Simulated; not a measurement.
**GePH₃+ (doublet): inputs that go wrong**

2 inputs are run for GePH₃+ (doublet) as typed; the log has to tell whether the result can be used and what must change.

Method: the settings change from run to run; program: unnamed code, Gaussian basis.

28 further runs of the same task are left out: 13 that didn't finish, 15 set aside as unsound or not needed.

**1. The system**

The geometry is a PBE0/def2-TZVP stationary point (not a proven minimum) of the parent state, kept for this charge and spin. No spin-orbit coupling is included. 

5 atoms, charge 1, spin multiplicity 2.

Atoms are counted from 1 here; the program's logs count them from 0.

Bond lengths: Ge1–P2 2.301 Å, Ge1–H3 1.555 Å, P2–H4 1.419 Å, P2–H5 1.419 Å. Angles: P2–Ge1–H3 114.3°, Ge1–P2–H4 99.5°, Ge1–P2–H5 99.5°, H4–P2–H5 94.2°.

**2. Attempt 1**

Input file in.yaml:

```yaml
crystal:
  periodic: [false, false, false]
  atoms:
    - {symbol: Ge, position_ang: [0.000000, 0.059201, 0.707611]}
    - {symbol: P, position_ang: [0.000000, -0.146566, -1.583698]}
    - {symbol: H, position_ang: [0.000000, -1.295377, 1.470772]}
    - {symbol: H, position_ang: [1.039454, 0.766426, -1.900032]}
    - {symbol: H, position_ang: [-1.039454, 0.766426, -1.900032]}
basis:
  gaussian: {orbitals: cc-pVDZ}
total_charge: 1
magnetization: {spin_polarized: false, initial_magnetization: 1}
correlation: {method: sc_nevpt2, electrons: outside_noble_gas, active_space: {window: {electrons: 3, orbitals: 2}, states: [{multiplicity: 2, weights: [0.5, 0.5, 0.5, 1]}], root: 0}}
scf: {lower_state_search: light}
```

Command:

```
dft run in.yaml --threads 1 --pin off --events-out ev --progress --plain --max-ram 2393MiB
```

The program printed:

```text
Functional definition: HF
  name "HF"
  cite "Fock, Z. Phys. 61, 126 (1930) doi:10.1007/BF01340294"
  parent pbe
  exchange = exact_x
  correlation = 0
1187 factors; integrals over basis functions are off by at most 1.6e-7 eV
mean field evaluation 1: about -65781.9900 eV, gradient 1.6e1 eV
mean field evaluation 2: about -65782.0151 eV, gradient 1.6e1 eV
mean field evaluation 4: about -65783.4925 eV, gradient 2.0e0 eV
mean field evaluation 8: about -65783.5527 eV, gradient 4.4e-1 eV
mean field evaluation 16: about -65783.5659 eV, gradient 4.0e-6 eV
mean field -65783.56588394 eV, -2417.5014565324 hartree, gradient 4.0e-6 eV, S^2 0.750000; 2 other end points of the search recorded, 0 dependent functions left out
reference -65783.56588394 eV, -2417.5014565324 hartree; 25, 24 occupied and 35, 36 virtual orbitals, 1187 factors
Error: 4 states are sought, and the space of determinants holds 2 states of this symmetry and spin
```

Run time: 2.9 s. Hardware: 1 thread of AMD EPYC, shared host.

What is wrong: The run stopped with an error. It says: «4 states are sought, and the space of determinants holds 2 states of this symmetry and spin». Cure: ask for fewer states or enlarge the space.

**3. Attempt 2**

Input file in.yaml:

```yaml
crystal:
  periodic: [false, false, false]
  atoms:
    - {symbol: Ge, position_ang: [0.000000, 0.059201, 0.707611]}
    - {symbol: P, position_ang: [0.000000, -0.146566, -1.583698]}
    - {symbol: H, position_ang: [0.000000, -1.295377, 1.470772]}
    - {symbol: H, position_ang: [1.039454, 0.766426, -1.900032]}
    - {symbol: H, position_ang: [-1.039454, 0.766426, -1.900032]}
basis:
  gaussian: {orbitals: cc-pVDZ}
total_charge: 1
magnetization: {spin_polarized: true, initial_magnetization: 9}
hamiltonian: {xc: hf}
output: {forces: true, orbitals: {seedname: orbitals}}
```

Same command.

The program printed, cut to the lines that bear on the results:

```text
Functional definition: HF
  name "HF"
  cite "Fock, Z. Phys. 61, 126 (1930) doi:10.1007/BF01340294"
  parent pbe
[...]
651 factors; integrals over basis functions are off by at most 1.2e-3 eV
[...]
mean field -65758.29774773 eV, -2416.5728696538 hartree, gradient 2.1e-5 eV, S^2 24.761425; 0 other end points of the search recorded, 0 dependent functions left out
[...]
reference -65758.29774773 eV, -2416.5728696538 hartree; 29, 20 occupied and 31, 40 virtual orbitals, 651 factors
Total energy: -65758.29774773 eV, -2416.5728696538 hartree
Atom 0 at     0.000000     0.059201     0.707611 Å, force     0.000000     5.558753     2.743701 eV/Å
Atom 1 at     0.000000    -0.146566    -1.583698 Å, force    -0.000000   -11.600689    -4.098384 eV/Å
Atom 2 at     0.000000    -1.295377     1.470772 Å, force    -0.000000    -5.668450     4.890410 eV/Å
Atom 3 at     1.039454     0.766426    -1.900032 Å, force     5.280022     5.855193    -1.767863 eV/Å
Atom 4 at    -1.039454     0.766426    -1.900032 Å, force    -5.280022     5.855193    -1.767863 eV/Å
Dipole moment:     0.000000    -0.084552    -0.245869 e Å
```

It took 3.2 s on 1 thread of AMD EPYC, shared host.

Diagnosis: The run converged, which proves nothing about the input. Far too many unpaired electrons are asked for. Its energy belongs to the state of multiplicity 10, not to the doublet that was meant. Cure: set initial_magnetization to that of the wanted state.

**4. Summary**

```tsv
attempt	level	ended	cause	time
1	NEVPT2(3,2)/cc-pVDZ	stopped by an error	4 states are sought, and the space of determinants holds 2 states of this symmetry and spin	2.9 s
2	HF/cc-pVDZ	converged	far too many unpaired electrons are asked for	3.2 s
```

1 stopped by an error, 1 converged. The input that converges on a wrong geometry or spin is the dangerous one: no error points at it, so geometry and ⟨S²⟩ have to be checked.
